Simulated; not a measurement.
# WC+ (sextet): PBE, BLYP, r2SCAN, B97M-V, PBE0, B3LYP, wB97M-V, B2PLYP over vertical gaps between states, def2-QZVPP

How well do these functionals follow the top wave-function level for WC+ (sextet) over vertical gaps between states?

Method: def2-QZVPP, all electrons in the functionals, frozen cores in the correlation of double hybrids and RPA; program: unnamed code, Gaussian basis.

To be run: PBE, BLYP, r2SCAN, B97M-V, PBE0, B3LYP, wB97M-V, B2PLYP, at charge 1, sextet; charge 1, quartet; charge 1, octet.

## 1. What is computed

The geometry is a PBE0/def2-TZVP stationary point (not a proven minimum). No spin-orbit coupling is included. Elements past krypton take def2 core potentials.

2 atoms, charge 1, spin multiplicity 6.

Atoms are counted from 1 here; the program's logs count them from 0.

Bond lengths: W1–C2 1.838 Å.

No dispersion term is added; B97M-V, wB97M-V hold VV10 nonlocal correlation. B3LYP takes the VWN-RPA correlation.

The geometry shown and the zero of energy belong to the point charge 1, sextet. The yardstick, UCCSD(T), and other wave-function levels (R restricted, U unrestricted, valence and pair active spaces) come from earlier runs.

## 2. PBE, charge 1, sextet

Contents of in.yaml:

```yaml
crystal:
  periodic: [false, false, false]
  atoms:
    - {symbol: W, position_ang: [0.000000, 0.000000, 0.000000]}
    - {symbol: C, position_ang: [0.000000, 0.000000, 1.837600]}
basis:
  gaussian: {orbitals: "def2-QZVPP.json"}
total_charge: 1
magnetization: {spin_polarized: true, initial_magnetization: 5}
hamiltonian: {xc: {name: PBE}}
output: {orbitals: {seedname: orbitals}}
```

Run with:

```
$ dft run in.yaml --threads 2 --pin off --events-out ev --progress --plain --max-ram 16896MiB --backend cuda --devices 0, --max-vram 18GiB
```

Standard output:

```text
Functional definition: PBE
  name "PBE"
  cite "Perdew, Burke & Ernzerhof, Phys. Rev. Lett. 77, 3865 (1996) doi:10.1103/PhysRevLett.77.3865"
  parent pbe
  parameter kappa = 0.804
  parameter beta = 0.06672455060314922
  exchange = pbe_x(kappa = kappa, mu = beta*pi^2/3)
  correlation = pbe_c(beta = beta)
586 factors; their error is unknown
mean field evaluation 1: about -2837.1522 eV, gradient 4.6e1 eV
mean field evaluation 2: about -2766.6384 eV, gradient 1.1e2 eV
mean field evaluation 4: about -2843.8971 eV, gradient 2.5e1 eV
mean field evaluation 8: about -2847.2504 eV, gradient 1.4e-1 eV
mean field evaluation 16: about -2847.2479 eV, gradient 5.0e-5 eV
mean field evaluation 32: about -2845.1371 eV, gradient 4.9e-2 eV
mean field evaluation 64: about -2846.9349 eV, gradient 8.7e-1 eV
mean field evaluation 96: about -2846.9607 eV, gradient 5.4e0 eV
mean field -2847.24792505 eV, -104.6344313118 hartree, gradient 2.1e-6 eV, S^2 8.770543; 10 other end points of the search recorded, 0 dependent functions left out
reference -2847.24796515 eV, -104.6344327852 hartree; 12, 7 occupied and 126, 131 virtual orbitals, 586 factors
Total energy: -2847.24796515 eV, -104.6344327852 hartree
```

Run time: 2.9 s. Hardware: 1 × H100 (card shared with other runs) with 2 threads of AMD EPYC 7R13, shared host; peak host memory 0.82 GiB.

From the report: ⟨S²⟩ of the determinant 8.771 (pure sextet: 8.75).

## 3. PBE, charge 1, quartet

Edit in.yaml of step 2 so:

```diff
@@ -8,3 +8,3 @@
 total_charge: 1
-magnetization: {spin_polarized: true, initial_magnetization: 5}
+magnetization: {spin_polarized: true, initial_magnetization: 3}
 hamiltonian: {xc: {name: PBE}}
```

Same command.

Standard output, cut to the lines that bear on the results:

```text
Functional definition: PBE
  name "PBE"
  cite "Perdew, Burke & Ernzerhof, Phys. Rev. Lett. 77, 3865 (1996) doi:10.1103/PhysRevLett.77.3865"
  parent pbe
[...]
586 factors; their error is unknown
[...]
mean field -2847.81662709 eV, -104.6553307260 hartree, gradient 9.8e-6 eV, S^2 3.771987; 7 other end points of the search recorded, 0 dependent functions left out
reference -2847.81666555 eV, -104.6553321397 hartree; 11, 8 occupied and 127, 130 virtual orbitals, 586 factors
Total energy: -2847.81666555 eV, -104.6553321397 hartree
```

It took 4.7 s on 1 × H100 (card shared with other runs) with 2 threads of AMD EPYC 7R13, shared host; peak host memory 0.83 GiB.

From the report: ⟨S²⟩ of the determinant 3.772 (pure quartet: 3.75).

From charge 1, sextet: -0.569 eV.

## 4. PBE, charge 1, octet

Edit in.yaml of step 3 so:

```diff
@@ -8,3 +8,3 @@
 total_charge: 1
-magnetization: {spin_polarized: true, initial_magnetization: 3}
+magnetization: {spin_polarized: true, initial_magnetization: 7}
 hamiltonian: {xc: {name: PBE}}
```

The command is unchanged.

Standard output:

```text
Functional definition: PBE
  name "PBE"
  cite "Perdew, Burke & Ernzerhof, Phys. Rev. Lett. 77, 3865 (1996) doi:10.1103/PhysRevLett.77.3865"
  parent pbe
  parameter kappa = 0.804
  parameter beta = 0.06672455060314922
  exchange = pbe_x(kappa = kappa, mu = beta*pi^2/3)
  correlation = pbe_c(beta = beta)
586 factors; their error is unknown
mean field evaluation 1: about -2838.2984 eV, gradient 3.6e1 eV
mean field evaluation 2: about -2816.9438 eV, gradient 6.8e1 eV
mean field evaluation 4: about -2844.1292 eV, gradient 1.1e1 eV
mean field evaluation 8: about -2844.7694 eV, gradient 9.2e-2 eV
mean field evaluation 16: about -2844.6792 eV, gradient 5.1e0 eV
mean field evaluation 32: about -2842.1260 eV, gradient 1.0e1 eV
mean field -2844.76943076 eV, -104.5433483265 hartree, gradient 1.0e-5 eV, S^2 15.751705; 5 other end points of the search recorded, 0 dependent functions left out
reference -2844.76947365 eV, -104.5433499026 hartree; 13, 6 occupied and 125, 132 virtual orbitals, 586 factors
Total energy: -2844.76947365 eV, -104.5433499026 hartree
```

Wall time 2.2 s (1 × H100 (card shared with other runs) with 2 threads of AMD EPYC 7R13, shared host); peak host memory 0.82 GiB.

From the report: ⟨S²⟩ of the determinant 15.752 (pure octet: 15.75).

From charge 1, sextet: +2.478 eV.

## 5. BLYP, charge 1, sextet

Edit in.yaml of step 4 so:

```diff
@@ -8,4 +8,3 @@
 total_charge: 1
-magnetization: {spin_polarized: true, initial_magnetization: 7}
-hamiltonian: {xc: {name: PBE}}
-output: {orbitals: {seedname: orbitals}}
+magnetization: {spin_polarized: true, initial_magnetization: 5}
+hamiltonian: {xc: {name: BLYP}}
```

The command is unchanged.

Standard output, cut to the lines that bear on the results:

```text
Functional definition: BLYP
  name "BLYP"
  cite "Becke, Phys. Rev. A 38, 3098 (1988) doi:10.1103/PhysRevA.38.3098"
  cite "Lee, Yang & Parr, Phys. Rev. B 37, 785 (1988) doi:10.1103/PhysRevB.37.785"
[...]
586 factors; their error is unknown
[...]
mean field -2846.99270653 eV, -104.6250522041 hartree, gradient 1.2e-6 eV, S^2 8.761564; 10 other end points of the search recorded, 0 dependent functions left out
reference -2846.99296181 eV, -104.6250615855 hartree; 12, 7 occupied and 126, 131 virtual orbitals, 586 factors
Total energy: -2846.99296181 eV, -104.6250615855 hartree
```

Run time: 3.8 s. Hardware: 1 × H100 (card shared with other runs) with 2 threads of AMD EPYC 7R13, shared host; peak host memory 0.82 GiB.

From the report: ⟨S²⟩ of the determinant 8.762 (pure sextet: 8.75).

## 6. BLYP, charge 1, quartet

Edit in.yaml of step 5 so:

```diff
@@ -8,3 +8,3 @@
 total_charge: 1
-magnetization: {spin_polarized: true, initial_magnetization: 5}
+magnetization: {spin_polarized: true, initial_magnetization: 3}
 hamiltonian: {xc: {name: BLYP}}
```

Launched as before.

Standard output, cut to the lines that bear on the results:

```text
Functional definition: BLYP
  name "BLYP"
  cite "Becke, Phys. Rev. A 38, 3098 (1988) doi:10.1103/PhysRevA.38.3098"
  cite "Lee, Yang & Parr, Phys. Rev. B 37, 785 (1988) doi:10.1103/PhysRevB.37.785"
[...]
586 factors; their error is unknown
[...]
mean field -2847.78759945 eV, -104.6542639799 hartree, gradient 1.5e-5 eV, S^2 3.762287; 6 other end points of the search recorded, 0 dependent functions left out
reference -2847.78785097 eV, -104.6542732232 hartree; 11, 8 occupied and 127, 130 virtual orbitals, 586 factors
Total energy: -2847.78785097 eV, -104.6542732232 hartree
```

Run time: 8.5 s. Hardware: 1 × H100 (card shared with other runs) with 2 threads of AMD EPYC 7R13, shared host; peak host memory 0.83 GiB.

From the report: ⟨S²⟩ of the determinant 3.762 (pure quartet: 3.75).

From charge 1, sextet: -0.795 eV.

## 7. BLYP, charge 1, octet

Edit in.yaml of step 6 so:

```diff
@@ -8,3 +8,3 @@
 total_charge: 1
-magnetization: {spin_polarized: true, initial_magnetization: 3}
+magnetization: {spin_polarized: true, initial_magnetization: 7}
 hamiltonian: {xc: {name: BLYP}}
```

Same command.

Standard output:

```text
Functional definition: BLYP
  name "BLYP"
  cite "Becke, Phys. Rev. A 38, 3098 (1988) doi:10.1103/PhysRevA.38.3098"
  cite "Lee, Yang & Parr, Phys. Rev. B 37, 785 (1988) doi:10.1103/PhysRevB.37.785"
  parameter beta = 0.0042
  parameter a = 0.04918
  parameter b = 0.132
  parameter c = 0.2533
  parameter d = 0.349
  exchange = b88_x(beta = beta)
  correlation = lyp_c(a = a, b = b, c = c, d = d)
586 factors; their error is unknown
mean field evaluation 1: about -2837.3219 eV, gradient 3.7e1 eV
mean field evaluation 2: about -2811.4347 eV, gradient 7.3e1 eV
mean field evaluation 4: about -2843.4548 eV, gradient 1.2e1 eV
mean field evaluation 8: about -2844.2660 eV, gradient 9.4e-2 eV
mean field evaluation 16: about -2844.1762 eV, gradient 5.0e0 eV
mean field evaluation 32: about -2842.2159 eV, gradient 1.1e-3 eV
mean field -2844.26604199 eV, -104.5248491303 hartree, gradient 2.1e-5 eV, S^2 15.751526; 6 other end points of the search recorded, 0 dependent functions left out
reference -2844.26630045 eV, -104.5248586285 hartree; 13, 6 occupied and 125, 132 virtual orbitals, 586 factors
Total energy: -2844.26630045 eV, -104.5248586285 hartree
```

It took 2.6 s on 1 × H100 (card shared with other runs) with 2 threads of AMD EPYC 7R13, shared host; peak host memory 0.82 GiB.

From the report: ⟨S²⟩ of the determinant 15.752 (pure octet: 15.75).

From charge 1, sextet: +2.727 eV.

## 8. r2SCAN, charge 1, sextet

Edit in.yaml of step 7 so:

```diff
@@ -8,3 +8,3 @@
 total_charge: 1
-magnetization: {spin_polarized: true, initial_magnetization: 7}
-hamiltonian: {xc: {name: BLYP}}
+magnetization: {spin_polarized: true, initial_magnetization: 5}
+hamiltonian: {xc: {name: r2SCAN}}
```

Same command.

Standard output, cut to the lines that bear on the results:

```text
Functional definition: r2SCAN
  name "r2SCAN"
  cite "Furness, Kaplan, Ning, Perdew & Sun, J. Phys. Chem. Lett. 11, 8208 (2020) doi:10.1021/acs.jpclett.0c02405"
  cite "Furness, Kaplan, Ning, Perdew & Sun, J. Phys. Chem. Lett. 11, 9248 (2020) doi:10.1021/acs.jpclett.0c03077"
  parent r2scan
[...]
586 factors; their error is unknown
[...]
mean field -2848.11783617 eV, -104.6663999555 hartree, gradient 8.1e-6 eV, S^2 8.801560; 6 other end points of the search recorded, 0 dependent functions left out
reference -2848.11784891 eV, -104.6664004238 hartree; 12, 7 occupied and 126, 131 virtual orbitals, 586 factors
Total energy: -2848.11784891 eV, -104.6664004238 hartree
```

Wall time 3.1 s (1 × H100 (card shared with other runs) with 2 threads of AMD EPYC 7R13, shared host); peak host memory 0.85 GiB.

From the report: ⟨S²⟩ of the determinant 8.802 (pure sextet: 8.75).

## 9. r2SCAN, charge 1, quartet

Edit in.yaml of step 8 so:

```diff
@@ -8,3 +8,3 @@
 total_charge: 1
-magnetization: {spin_polarized: true, initial_magnetization: 5}
+magnetization: {spin_polarized: true, initial_magnetization: 3}
 hamiltonian: {xc: {name: r2SCAN}}
```

Same command.

Standard output, cut to the lines that bear on the results:

```text
Functional definition: r2SCAN
  name "r2SCAN"
  cite "Furness, Kaplan, Ning, Perdew & Sun, J. Phys. Chem. Lett. 11, 8208 (2020) doi:10.1021/acs.jpclett.0c02405"
  cite "Furness, Kaplan, Ning, Perdew & Sun, J. Phys. Chem. Lett. 11, 9248 (2020) doi:10.1021/acs.jpclett.0c03077"
  parent r2scan
[...]
586 factors; their error is unknown
[...]
mean field -2848.45299472 eV, -104.6787168052 hartree, gradient 9.3e-6 eV, S^2 3.812069; 14 other end points of the search recorded, 0 dependent functions left out
reference -2848.45300744 eV, -104.6787172727 hartree; 11, 8 occupied and 127, 130 virtual orbitals, 586 factors
Total energy: -2848.45300744 eV, -104.6787172727 hartree
```

It took 20 s on 1 × H100 (card shared with other runs) with 2 threads of AMD EPYC 7R13, shared host; peak host memory 0.86 GiB.

From the report: ⟨S²⟩ of the determinant 3.812 (pure quartet: 3.75).

From charge 1, sextet: -0.335 eV.

## 10. r2SCAN, charge 1, octet

Edit in.yaml of step 9 so:

```diff
@@ -8,3 +8,3 @@
 total_charge: 1
-magnetization: {spin_polarized: true, initial_magnetization: 3}
+magnetization: {spin_polarized: true, initial_magnetization: 7}
 hamiltonian: {xc: {name: r2SCAN}}
```

Launched as before.

Standard output:

```text
Functional definition: r2SCAN
  name "r2SCAN"
  cite "Furness, Kaplan, Ning, Perdew & Sun, J. Phys. Chem. Lett. 11, 8208 (2020) doi:10.1021/acs.jpclett.0c02405"
  cite "Furness, Kaplan, Ning, Perdew & Sun, J. Phys. Chem. Lett. 11, 9248 (2020) doi:10.1021/acs.jpclett.0c03077"
  parent r2scan
  parameter k0 = 0.174
  parameter k1 = 0.065
  parameter a1 = 4.9479
  exchange = r2scan_x(k0 = k0, k1 = k1, a1 = a1)
  correlation = r2scan_c
586 factors; their error is unknown
mean field evaluation 1: about -2841.0256 eV, gradient 3.3e1 eV
mean field evaluation 2: about -2831.6312 eV, gradient 5.2e1 eV
mean field evaluation 4: about -2845.9675 eV, gradient 4.8e0 eV
mean field evaluation 8: about -2846.0884 eV, gradient 1.1e-1 eV
mean field evaluation 16: about -2845.9192 eV, gradient 5.9e0 eV
mean field -2846.08841838 eV, -104.5918202275 hartree, gradient 4.8e-5 eV, S^2 15.753718; 1 other end points of the search recorded, 0 dependent functions left out
reference -2846.08843213 eV, -104.5918207329 hartree; 13, 6 occupied and 125, 132 virtual orbitals, 586 factors
Total energy: -2846.08843213 eV, -104.5918207329 hartree
```

Run time: 1.7 s. Hardware: 1 × H100 (card shared with other runs) with 2 threads of AMD EPYC 7R13, shared host; peak host memory 0.84 GiB.

From the report: ⟨S²⟩ of the determinant 15.754 (pure octet: 15.75).

From charge 1, sextet: +2.029 eV.

## 11. B97M-V, charge 1, sextet

Edit in.yaml of step 10 so:

```diff
@@ -8,3 +8,3 @@
 total_charge: 1
-magnetization: {spin_polarized: true, initial_magnetization: 7}
-hamiltonian: {xc: {name: r2SCAN}}
+magnetization: {spin_polarized: true, initial_magnetization: 5}
+hamiltonian: {xc: {name: B97M-V}}
```

The command is unchanged.

Standard output, cut to the lines that bear on the results:

```text
Functional definition: B97M-V
  name "B97M-V"
  cite "Mardirossian & Head-Gordon, J. Chem. Phys. 142, 074111 (2015) doi:10.1063/1.4907719"
  cite "Becke, J. Chem. Phys. 107, 8554 (1997) doi:10.1063/1.475007"
  cite "Vydrov & Van Voorhis, J. Chem. Phys. 133, 244103 (2010) doi:10.1063/1.3521275"
  # Of w^i u^j: cxij and so on, Table III.
[...]
  gx(w, u) = cx00 + cx01*u + cx02*u^2 + (cx10 + cx11*u)*w
  gss(w, u) = css00 + css02*u^2 + css10*w + (css32*w^3 + css42*w^4)*u^2
  gos(w, u) = cos00 + cos01*u + cos03*u^3 + cos10*w + cos32*w^3*u^2
[...]
      + integral(e_c_pw_mod_opposite_spin*gos(b97_w_opposite, b97_u_opposite)) + vv10(b, c)
586 factors; their error is unknown
[...]
mean field -2847.51972483 eV, -104.6444197695 hartree, gradient 8.4e-6 eV, S^2 8.777683; 6 other end points of the search recorded, 0 dependent functions left out
reference -2847.51978263 eV, -104.6444218933 hartree; 12, 7 occupied and 126, 131 virtual orbitals, 586 factors
Total energy: -2847.51978263 eV, -104.6444218933 hartree
```

Wall time 4.5 s (1 × H100 (card shared with other runs) with 2 threads of AMD EPYC 7R13, shared host); peak host memory 0.93 GiB.

From the report: ⟨S²⟩ of the determinant 8.778 (pure sextet: 8.75).

## 12. B97M-V, charge 1, quartet

Edit in.yaml of step 11 so:

```diff
@@ -8,3 +8,3 @@
 total_charge: 1
-magnetization: {spin_polarized: true, initial_magnetization: 5}
+magnetization: {spin_polarized: true, initial_magnetization: 3}
 hamiltonian: {xc: {name: B97M-V}}
```

Same command.

Standard output, cut to the lines that bear on the results:

```text
Functional definition: B97M-V
  name "B97M-V"
  cite "Mardirossian & Head-Gordon, J. Chem. Phys. 142, 074111 (2015) doi:10.1063/1.4907719"
  cite "Becke, J. Chem. Phys. 107, 8554 (1997) doi:10.1063/1.475007"
  cite "Vydrov & Van Voorhis, J. Chem. Phys. 133, 244103 (2010) doi:10.1063/1.3521275"
  # Of w^i u^j: cxij and so on, Table III.
[...]
  gx(w, u) = cx00 + cx01*u + cx02*u^2 + (cx10 + cx11*u)*w
  gss(w, u) = css00 + css02*u^2 + css10*w + (css32*w^3 + css42*w^4)*u^2
  gos(w, u) = cos00 + cos01*u + cos03*u^3 + cos10*w + cos32*w^3*u^2
[...]
      + integral(e_c_pw_mod_opposite_spin*gos(b97_w_opposite, b97_u_opposite)) + vv10(b, c)
586 factors; their error is unknown
[...]
mean field -2847.96271335 eV, -104.6606992973 hartree, gradient 2.9e-6 eV, S^2 3.783982; 18 other end points of the search recorded, 0 dependent functions left out
reference -2847.96276985 eV, -104.6607013735 hartree; 11, 8 occupied and 127, 130 virtual orbitals, 586 factors
Total energy: -2847.96276985 eV, -104.6607013735 hartree
```

Wall time 10 s (1 × H100 (card shared with other runs) with 2 threads of AMD EPYC 7R13, shared host); peak host memory 0.94 GiB.

From the report: ⟨S²⟩ of the determinant 3.784 (pure quartet: 3.75).

From charge 1, sextet: -0.443 eV.

## 13. B97M-V, charge 1, octet

Edit in.yaml of step 12 so:

```diff
@@ -8,3 +8,3 @@
 total_charge: 1
-magnetization: {spin_polarized: true, initial_magnetization: 3}
+magnetization: {spin_polarized: true, initial_magnetization: 7}
 hamiltonian: {xc: {name: B97M-V}}
```

The command is unchanged.

Standard output, cut to the lines that bear on the results:

```text
Functional definition: B97M-V
  name "B97M-V"
  cite "Mardirossian & Head-Gordon, J. Chem. Phys. 142, 074111 (2015) doi:10.1063/1.4907719"
  cite "Becke, J. Chem. Phys. 107, 8554 (1997) doi:10.1063/1.475007"
  cite "Vydrov & Van Voorhis, J. Chem. Phys. 133, 244103 (2010) doi:10.1063/1.3521275"
  # Of w^i u^j: cxij and so on, Table III.
[...]
  gx(w, u) = cx00 + cx01*u + cx02*u^2 + (cx10 + cx11*u)*w
  gss(w, u) = css00 + css02*u^2 + css10*w + (css32*w^3 + css42*w^4)*u^2
  gos(w, u) = cos00 + cos01*u + cos03*u^3 + cos10*w + cos32*w^3*u^2
[...]
      + integral(e_c_pw_mod_opposite_spin*gos(b97_w_opposite, b97_u_opposite)) + vv10(b, c)
586 factors; their error is unknown
[...]
mean field -2845.44154277 eV, -104.5680479872 hartree, gradient 5.3e-5 eV, S^2 15.753593; 1 other end points of the search recorded, 0 dependent functions left out
reference -2845.44160478 eV, -104.5680502659 hartree; 13, 6 occupied and 125, 132 virtual orbitals, 586 factors
Total energy: -2845.44160478 eV, -104.5680502659 hartree
```

It took 3.9 s on 1 × H100 (card shared with other runs) with 2 threads of AMD EPYC 7R13, shared host; peak host memory 0.9 GiB.

From the report: ⟨S²⟩ of the determinant 15.754 (pure octet: 15.75).

From charge 1, sextet: +2.078 eV.

## 14. PBE0, charge 1, sextet

Edit in.yaml of step 13 so:

```diff
@@ -8,3 +8,4 @@
 total_charge: 1
-magnetization: {spin_polarized: true, initial_magnetization: 7}
-hamiltonian: {xc: {name: B97M-V}}
+magnetization: {spin_polarized: true, initial_magnetization: 5}
+hamiltonian: {xc: {name: PBE0}}
+output: {orbitals: {seedname: orbitals}}
```

Launched as before.

Standard output:

```text
Functional definition: PBE0
  name "PBE0"
  cite "Adamo & Barone, J. Chem. Phys. 110, 6158 (1999) doi:10.1063/1.478522"
  cite "Perdew, Burke & Ernzerhof, Phys. Rev. Lett. 77, 3865 (1996) doi:10.1103/PhysRevLett.77.3865"
  parent pbe
  parameter a = 0.25
  parameter kappa = 0.804
  parameter beta = 0.06672455060314922
  exchange = (1 - a)*pbe_x(kappa = kappa, mu = beta*pi^2/3) + a*exact_x
  correlation = pbe_c(beta = beta)
641 factors; their error is unknown
mean field evaluation 1: about -2839.6919 eV, gradient 3.7e1 eV
mean field evaluation 2: about -2811.7923 eV, gradient 7.8e1 eV
mean field evaluation 4: about -2845.6601 eV, gradient 7.5e0 eV
mean field evaluation 8: about -2845.9640 eV, gradient 1.1e-1 eV
mean field evaluation 16: about -2845.9805 eV, gradient 3.4e-4 eV
mean field -2845.98049147 eV, -104.5878539867 hartree, gradient 5.0e-6 eV, S^2 8.794495; 1 other end points of the search recorded, 0 dependent functions left out
reference -2845.98052105 eV, -104.5878550738 hartree; 12, 7 occupied and 126, 131 virtual orbitals, 641 factors
Total energy: -2845.98052105 eV, -104.5878550738 hartree
```

Wall time 1.9 s (1 × H100 (card shared with other runs) with 2 threads of AMD EPYC 7R13, shared host); peak host memory 0.84 GiB.

From the report: ⟨S²⟩ of the determinant 8.794 (pure sextet: 8.75).

## 15. PBE0, charge 1, quartet

Edit in.yaml of step 14 so:

```diff
@@ -8,3 +8,3 @@
 total_charge: 1
-magnetization: {spin_polarized: true, initial_magnetization: 5}
+magnetization: {spin_polarized: true, initial_magnetization: 3}
 hamiltonian: {xc: {name: PBE0}}
```

The command is unchanged.

Standard output:

```text
Functional definition: PBE0
  name "PBE0"
  cite "Adamo & Barone, J. Chem. Phys. 110, 6158 (1999) doi:10.1063/1.478522"
  cite "Perdew, Burke & Ernzerhof, Phys. Rev. Lett. 77, 3865 (1996) doi:10.1103/PhysRevLett.77.3865"
  parent pbe
  parameter a = 0.25
  parameter kappa = 0.804
  parameter beta = 0.06672455060314922
  exchange = (1 - a)*pbe_x(kappa = kappa, mu = beta*pi^2/3) + a*exact_x
  correlation = pbe_c(beta = beta)
641 factors; their error is unknown
mean field evaluation 1: about -2831.2689 eV, gradient 5.7e1 eV
mean field evaluation 2: about -2719.6411 eV, gradient 1.3e2 eV
mean field evaluation 4: about -2845.4849 eV, gradient 1.3e1 eV
mean field evaluation 8: about -2846.2992 eV, gradient 2.2e-1 eV
mean field evaluation 16: about -2846.3215 eV, gradient 2.1e-4 eV
mean field evaluation 32: about -2846.3004 eV, gradient 1.7e0 eV
mean field -2846.32153525 eV, -104.6003871144 hartree, gradient 3.9e-6 eV, S^2 3.816854; 2 other end points of the search recorded, 0 dependent functions left out
reference -2846.32156384 eV, -104.6003881651 hartree; 11, 8 occupied and 127, 130 virtual orbitals, 641 factors
Total energy: -2846.32156384 eV, -104.6003881651 hartree
```

It took 1.7 s on 1 × H100 (card shared with other runs) with 2 threads of AMD EPYC 7R13, shared host; peak host memory 0.84 GiB.

From the report: ⟨S²⟩ of the determinant 3.817 (pure quartet: 3.75).

From charge 1, sextet: -0.341 eV.

(Continued in part 2 of 2.)
